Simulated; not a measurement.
# Cl₂H₄N₂Ti: one molecule under many settings

Aim: run Cl₂H₄N₂Ti under a spread of inputs, and see what each costs and gives.

Program: an electronic-structure code, Gaussian basis. Level of theory: the settings change from run to run. These are calculated values, not measurements.

### 1 The molecule

An earlier PBE0-D4 in a triple-zeta def2 set relaxation fixed the geometry.

SMILES `[NH2][Ti]([NH2])([Cl])[Cl]`, 9 atoms, charge 0, spin multiplicity 1.

Atoms are counted from 1 here; the program's logs count them from 0.

Bond lengths: N1–Ti2 1.856 Å, N1–H6 1.009 Å, N1–H7 1.012 Å, Ti2–N3 1.851 Å, Ti2–Cl4 2.210 Å, Ti2–Cl5 2.210 Å, N3–H8 1.012 Å, N3–H9 1.012 Å. Angles: Ti2–N1–H6 126.4°, Ti2–N1–H7 122.6°, H6–N1–H7 111.0°, N1–Ti2–N3 105.6°, N1–Ti2–Cl4 109.2°, N1–Ti2–Cl5 109.2°, N3–Ti2–Cl4 109.9°, N3–Ti2–Cl5 109.9°, Cl4–Ti2–Cl5 112.6°, Ti2–N3–H8 124.0°, Ti2–N3–H9 124.0°, H8–N3–H9 111.0°.

### 2 wB97X-V/6-31G*

Set apart from the defaults: a point charge of 2.00 e beside it.

The input, in.yaml:

```yaml
crystal:
  periodic: [false, false, false]
  atoms:
    - {symbol: N, position_ang: [-1.162608, 0.889365, -0.536167]}
    - {symbol: Ti, position_ang: [0.401696, -0.106980, -0.455576]}
    - {symbol: N, position_ang: [0.513173, -0.719601, 1.287170]}
    - {symbol: Cl, position_ang: [0.248037, -1.817297, -1.846946]}
    - {symbol: Cl, position_ang: [2.123502, 1.203675, -0.905382]}
    - {symbol: H, position_ang: [-1.808257, 1.053650, 0.221460]}
    - {symbol: H, position_ang: [-1.473737, 1.347234, -1.383578]}
    - {symbol: H, position_ang: [1.047987, -0.263353, 2.014560]}
    - {symbol: H, position_ang: [0.198706, -1.632994, 1.587359]}
basis:
  gaussian: {orbitals: "6-31G*", point_charges: [{charge: 2.00, position_ang: [6.716, -0.848, -0.692]}]}
hamiltonian: {xc: {name: wB97X-V}}
output: {forces: true}
```

Launch:

```sh
> dft run in.yaml --threads 4 --pin off --events-out ev --progress --plain --max-ram 10444MiB
```

Log:

```text
Functional definition: wB97X-V
  name "wB97X-V"
  cite "Mardirossian & Head-Gordon, Phys. Chem. Chem. Phys. 16, 9904 (2014) doi:10.1039/C3CP54374A"
  cite "Becke, J. Chem. Phys. 107, 8554 (1997) doi:10.1063/1.475007"
  cite "Vydrov & Van Voorhis, J. Chem. Phys. 133, 244103 (2010) doi:10.1063/1.3521275"
  parameter omega = 0.3/bohr
  parameter cx = 0.167
  parameter cx1 = 0.603
  parameter cx2 = 1.194
  parameter css0 = 0.556
  parameter css1 = -0.257
  parameter cos0 = 1.219
  parameter cos1 = -1.850
  parameter b = 6.0
  parameter c = 0.01
  exchange = spin_sum(e_x_unif_sr(omega)*poly(b97_u_x, 1 - cx, cx1, cx2)) + cx*exact_x_sr(omega) + exact_x_lr(omega)
  correlation = spin_sum(e_c_pw_same_spin*poly(b97_u_same, css0, css1))
      + integral(e_c_pw_opposite_spin*poly(b97_u_opposite, cos0, cos1)) + vv10(b, c)
1097 factors; integrals over basis functions are off by at most 1.1e-3 eV
247 factors; integrals over basis functions are off by at most 6.5e-5 eV
mean field evaluation 1: about -51188.1933 eV, gradient 7.3e1 eV
mean field evaluation 2: about -51065.6667 eV, gradient 3.0e2 eV
mean field evaluation 4: about -51200.4988 eV, gradient 1.0e1 eV
mean field evaluation 8: about -51200.8307 eV, gradient 6.7e-1 eV
mean field evaluation 16: about -51200.8325 eV, gradient 1.5e-3 eV
mean field -51200.83253315 eV, -1881.5958904225 hartree, gradient 3.5e-5 eV, S^2 0.000000; 0 other end points of the search recorded, 0 dependent functions left out
the calculation of the forces begins
reference -51200.83252920 eV, -1881.5958902773 hartree; 37, 37 occupied and 75, 75 virtual orbitals, 1097 factors
Total energy: -51200.83252920 eV, -1881.5958902773 hartree
Atom 0 at    -1.162608     0.889365    -0.536167 Å, force     1.177001    -0.603962     0.058928 eV/Å
Atom 1 at     0.401696    -0.106980    -0.455576 Å, force    -1.833757    -0.052514     0.528991 eV/Å
Atom 2 at     0.513173    -0.719601     1.287170 Å, force     0.363599     0.155788    -0.824239 eV/Å
Atom 3 at     0.248037    -1.817297    -1.846946 Å, force     0.202504     0.044065     0.044982 eV/Å
Atom 4 at     2.123502     1.203675    -0.905382 Å, force     0.968843     0.241189    -0.109852 eV/Å
Atom 5 at    -1.808257     1.053650     0.221460 Å, force    -0.228705     0.032542     0.289407 eV/Å
Atom 6 at    -1.473737     1.347234    -1.383578 Å, force    -0.133822     0.111869    -0.314573 eV/Å
Atom 7 at     1.047987    -0.263353     2.014560 Å, force    -0.047366     0.219016     0.294247 eV/Å
Atom 8 at     0.198706    -1.632994     1.587359 Å, force    -0.234005    -0.254013     0.109285 eV/Å
Dipole moment:    -0.997483     0.116097     0.706849 e Å
```

It took 8.5 s on 4 threads of Intel Xeon Platinum 8259CL at 2.50GHz, shared host.

Largest force 1.909 eV/Å, dipole 5.90 D.

### 3 r2SCAN50/cc-pVTZ

This run has a point charge of 0.50 e beside it.

Edit in.yaml of step 2 so:

```diff
@@ -13,4 +13,4 @@
 basis:
-  gaussian: {orbitals: "6-31G*", point_charges: [{charge: 2.00, position_ang: [6.716, -0.848, -0.692]}]}
-hamiltonian: {xc: {name: wB97X-V}}
+  gaussian: {orbitals: cc-pVTZ, point_charges: [{charge: 0.50, position_ang: [5.098, -0.197, -0.655]}]}
+hamiltonian: {xc: {name: r2SCAN50}}
 output: {forces: true}
```

Same command.

Log:

```text
Functional definition: r2SCAN50
  name "r2SCAN50"
  cite "Bursch, Neugebauer, Ehlert & Grimme, J. Chem. Phys. 156, 134105 (2022) doi:10.1063/5.0086040"
  cite "Furness, Kaplan, Ning, Perdew & Sun, J. Phys. Chem. Lett. 11, 8208 (2020) doi:10.1021/acs.jpclett.0c02405"
  cite "Furness, Kaplan, Ning, Perdew & Sun, J. Phys. Chem. Lett. 11, 9248 (2020) doi:10.1021/acs.jpclett.0c03077"
  parent r2scan
  parameter a = 0.5
  parameter k0 = 0.174
  parameter k1 = 0.065
  parameter a1 = 4.9479
  exchange = (1 - a)*r2scan_x(k0 = k0, k1 = k1, a1 = a1) + a*exact_x
  correlation = r2scan_c
2011 factors; their error is unknown
mean field evaluation 1: about -51196.5467 eV, gradient 7.5e1 eV
mean field evaluation 2: about -51120.0400 eV, gradient 2.4e2 eV
mean field evaluation 4: about -51206.6307 eV, gradient 1.4e1 eV
mean field evaluation 8: about -51207.0378 eV, gradient 1.7e-1 eV
mean field evaluation 16: about -51207.6509 eV, gradient 2.4e-3 eV
mean field -51207.65087862 eV, -1881.8464599968 hartree, gradient 5.2e-5 eV, S^2 0.000000; 0 other end points of the search recorded, 0 dependent functions left out
the calculation of the forces begins
reference -51207.65089232 eV, -1881.8464605003 hartree; 37, 37 occupied and 215, 215 virtual orbitals, 2011 factors
Total energy: -51207.65089232 eV, -1881.8464605003 hartree
Atom 0 at    -1.162608     0.889365    -0.536167 Å, force     0.211762    -0.041170    -0.030377 eV/Å
Atom 1 at     0.401696    -0.106980    -0.455576 Å, force    -1.023510    -0.114264     0.392803 eV/Å
Atom 2 at     0.513173    -0.719601     1.287170 Å, force     0.240188    -0.074405    -0.065414 eV/Å
Atom 3 at     0.248037    -1.817297    -1.846946 Å, force     0.096685     0.164659     0.132972 eV/Å
Atom 4 at     2.123502     1.203675    -0.905382 Å, force     0.416346     0.078562    -0.035575 eV/Å
Atom 5 at    -1.808257     1.053650     0.221460 Å, force     0.282316    -0.076551    -0.316530 eV/Å
Atom 6 at    -1.473737     1.347234    -1.383578 Å, force     0.110099    -0.215249     0.355608 eV/Å
Atom 7 at     1.047987    -0.263353     2.014560 Å, force    -0.307668    -0.182819    -0.278925 eV/Å
Atom 8 at     0.198706    -1.632994     1.587359 Å, force     0.110291     0.400641    -0.117618 eV/Å
Dipole moment:    -0.704750     0.086361     0.587742 e Å
```

Run time: 11 s. Hardware: 4 threads of Intel Xeon Platinum 8259CL at 2.50GHz, shared host; peak memory 1.1 GiB.

Largest force 1.102 eV/Å, dipole 4.43 D.

### 4 wB97M-V/STO-3G

Set apart from the defaults: the search for lower states set to light.

Edit in.yaml of step 3 so:

```diff
@@ -13,4 +13,4 @@
 basis:
-  gaussian: {orbitals: cc-pVTZ, point_charges: [{charge: 0.50, position_ang: [5.098, -0.197, -0.655]}]}
-hamiltonian: {xc: {name: r2SCAN50}}
-output: {forces: true}
+  gaussian: {orbitals: STO-3G}
+hamiltonian: {xc: {name: wB97M-V}}
+scf: {lower_state_search: light}
```

The command is unchanged.

Log:

```text
Functional definition: wB97M-V
  name "wB97M-V"
  cite "Mardirossian & Head-Gordon, J. Chem. Phys. 144, 214110 (2016) doi:10.1063/1.4952647"
  cite "Becke, J. Chem. Phys. 107, 8554 (1997) doi:10.1063/1.475007"
  cite "Vydrov & Van Voorhis, J. Chem. Phys. 133, 244103 (2010) doi:10.1063/1.3521275"
  # Of w^i u^j: cxij and so on, Table III.
  parameter omega = 0.3/bohr
  parameter cx = 0.15
  parameter cx01 = 1.007
  parameter cx10 = 0.259
  parameter css00 = 0.443
  parameter css04 = -1.437
  parameter css10 = -4.535
  parameter css20 = -3.390
  parameter css43 = 4.278
  parameter cos00 = 1.000
  parameter cos10 = 1.358
  parameter cos20 = 2.924
  parameter cos21 = -8.812
  parameter cos60 = -1.390
  parameter cos61 = 9.142
  parameter b = 6.0
  parameter c = 0.01
  gx(w, u) = 1 - cx + cx01*u + cx10*w
  gss(w, u) = css00 + css04*u^4 + css10*w + css20*w^2 + css43*w^4*u^3
  gos(w, u) = cos00 + cos10*w + (cos20 + cos21*u)*w^2 + (cos60 + cos61*u)*w^6
  exchange = spin_sum(e_x_unif_sr(omega)*gx(b97_w, b97_u_x)) + cx*exact_x_sr(omega) + exact_x_lr(omega)
  correlation = spin_sum(e_c_pw_mod_same_spin*gss(b97_w, b97_u_same))
      + integral(e_c_pw_mod_opposite_spin*gos(b97_w_opposite, b97_u_opposite)) + vv10(b, c)
631 factors; integrals over basis functions are off by at most 1.4e-4 eV
189 factors; integrals over basis functions are off by at most 1.1e-6 eV
mean field evaluation 1: about -50662.5804 eV, gradient 3.7e1 eV
mean field evaluation 2: about -50661.8018 eV, gradient 4.8e1 eV
mean field evaluation 4: about -50667.7558 eV, gradient 2.9e-1 eV
mean field evaluation 8: about -50667.7118 eV, gradient 1.1e-2 eV
mean field -50667.71178927 eV, -1862.0040644472 hartree, gradient 3.5e-5 eV, S^2 0.000000; 0 other end points of the search recorded, 0 dependent functions left out
reference -50667.71181774 eV, -1862.0040654933 hartree; 37, 37 occupied and 13, 13 virtual orbitals, 631 factors
Total energy: -50667.71181774 eV, -1862.0040654933 hartree
```

It took 3 s on 4 threads of Intel Xeon Platinum 8259CL at 2.50GHz, shared host.

### 5 BLYP/cc-pVTZ

Set apart from the defaults: finite nuclei, a point charge of 0.50 e beside it.

Edit in.yaml of step 4 so:

```diff
@@ -13,4 +13,3 @@
 basis:
-  gaussian: {orbitals: STO-3G}
-hamiltonian: {xc: {name: wB97M-V}}
-scf: {lower_state_search: light}
+  gaussian: {orbitals: cc-pVTZ, nuclear_model: gaussian, point_charges: [{charge: 0.50, position_ang: [5.918, 0.291, -0.076]}]}
+hamiltonian: {xc: {name: BLYP}}
```

Launched as before.

Log:

```text
Functional definition: BLYP
  name "BLYP"
  cite "Becke, Phys. Rev. A 38, 3098 (1988) doi:10.1103/PhysRevA.38.3098"
  cite "Lee, Yang & Parr, Phys. Rev. B 37, 785 (1988) doi:10.1103/PhysRevB.37.785"
  parameter beta = 0.0042
  parameter a = 0.04918
  parameter b = 0.132
  parameter c = 0.2533
  parameter d = 0.349
  exchange = b88_x(beta = beta)
  correlation = lyp_c(a = a, b = b, c = c, d = d)
1643 factors; their error is unknown
mean field evaluation 1: about -51191.0837 eV, gradient 1.1e2 eV
mean field evaluation 2: about -51028.2763 eV, gradient 2.3e2 eV
mean field evaluation 4: about -51185.3309 eV, gradient 1.4e2 eV
mean field evaluation 8: about -51214.6917 eV, gradient 1.0e0 eV
mean field evaluation 16: about -51214.6652 eV, gradient 4.1e-3 eV
mean field -51214.66520751 eV, -1882.1042318291 hartree, gradient 5.7e-5 eV, S^2 0.000000; 0 other end points of the search recorded, 0 dependent functions left out
reference -51214.66563993 eV, -1882.1042477201 hartree; 37, 37 occupied and 215, 215 virtual orbitals, 1643 factors
Total energy: -51214.66563993 eV, -1882.1042477201 hartree
```

It took 3.2 s on 4 threads of Intel Xeon Platinum 8259CL at 2.50GHz, shared host.

### 6 B2PLYP/def2-SVP

Set apart from the defaults: charge -1, multiplicity 2, a point charge of 2.00 e beside it, the search for lower states set to light.

Edit in.yaml of step 5 so:

```diff
@@ -13,3 +13,7 @@
 basis:
-  gaussian: {orbitals: cc-pVTZ, nuclear_model: gaussian, point_charges: [{charge: 0.50, position_ang: [5.918, 0.291, -0.076]}]}
-hamiltonian: {xc: {name: BLYP}}
+  gaussian: {orbitals: def2-SVP, point_charges: [{charge: 2.00, position_ang: [6.971, 0.709, -0.743]}]}
+total_charge: -1
+magnetization: {spin_polarized: true, initial_magnetization: 1}
+hamiltonian: {xc: {name: B2PLYP}}
+scf: {lower_state_search: light}
+output: {forces: true}
```

Launched as before.

Log:

```text
Functional definition: B2PLYP
  name "B2PLYP"
  cite "Grimme, J. Chem. Phys. 124, 034108 (2006) doi:10.1063/1.2148954"
  cite "Becke, Phys. Rev. A 38, 3098 (1988) doi:10.1103/PhysRevA.38.3098"
  cite "Lee, Yang & Parr, Phys. Rev. B 37, 785 (1988) doi:10.1103/PhysRevB.37.785"
  parameter a = 0.53
  parameter c = 0.27
  exchange = (1 - a)*b88_x + a*exact_x
  correlation = (1 - c)*lyp_c + c*(mp2_os + mp2_ss)
1161 factors; integrals over basis functions are off by at most 1.2e-3 eV
mean field evaluation 1: about -51166.6616 eV, gradient 4.3e1 eV
mean field evaluation 2: about -51166.7513 eV, gradient 4.3e1 eV
mean field evaluation 4: about -51172.3428 eV, gradient 3.5e1 eV
mean field evaluation 8: about -51178.6414 eV, gradient 1.4e0 eV
mean field evaluation 16: about -51178.6705 eV, gradient 2.7e-2 eV
mean field evaluation 32: about -51178.6705 eV, gradient 4.8e-4 eV
mean field evaluation 64: about -51178.5497 eV, gradient 2.2e0 eV
mean field evaluation 96: about -51176.4264 eV, gradient 5.4e0 eV
mean field -51178.67054122 eV, -1880.7814522412 hartree, gradient 2.7e-6 eV, S^2 0.753313; 8 other end points of the search recorded, 0 dependent functions left out
17 core orbitals not correlated: weight in the atoms' cores, before any rotation towards them, 1.000 or more for the frozen orbitals, at most 0.000 for the correlated occupied ones
reference -51178.67076490 eV, -1880.7814604612 hartree; 21, 20 occupied and 77, 78 virtual orbitals, 1161 factors
second order -29.27121359 eV of doubles, -0.00000000 eV of singles
the calculation of the forces begins
Total energy: -51186.57399257 eV, -1881.0718987211 hartree
Atom 0 at    -1.162608     0.889365    -0.536167 Å, force    -0.948530     0.763331     0.212756 eV/Å
Atom 1 at     0.401696    -0.106980    -0.455576 Å, force    -1.263313    -0.216699    -0.454183 eV/Å
Atom 2 at     0.513173    -0.719601     1.287170 Å, force     0.506037    -0.400527     0.989944 eV/Å
Atom 3 at     0.248037    -1.817297    -1.846946 Å, force     0.247317    -1.622911    -1.199421 eV/Å
Atom 4 at     2.123502     1.203675    -0.905382 Å, force     2.990839     1.489308    -0.431565 eV/Å
Atom 5 at    -1.808257     1.053650     0.221460 Å, force    -0.285847     0.122502     0.101778 eV/Å
Atom 6 at    -1.473737     1.347234    -1.383578 Å, force    -0.247228     0.125670    -0.158210 eV/Å
Atom 7 at     1.047987    -0.263353     2.014560 Å, force     0.060621    -0.016773     0.584595 eV/Å
Atom 8 at     0.198706    -1.632994     1.587359 Å, force    -0.149542    -0.231985     0.381730 eV/Å
Dipole moment:    -0.701145    -0.007881     0.307636 e Å
```

Run time: 27 s. Hardware: 4 threads of Intel Xeon Platinum 8259CL at 2.50GHz, shared host; peak memory 0.67 GiB.

Largest force 3.369 eV/Å, ⟨S²⟩ 0.753.

(Continued in part 2 of 2.)
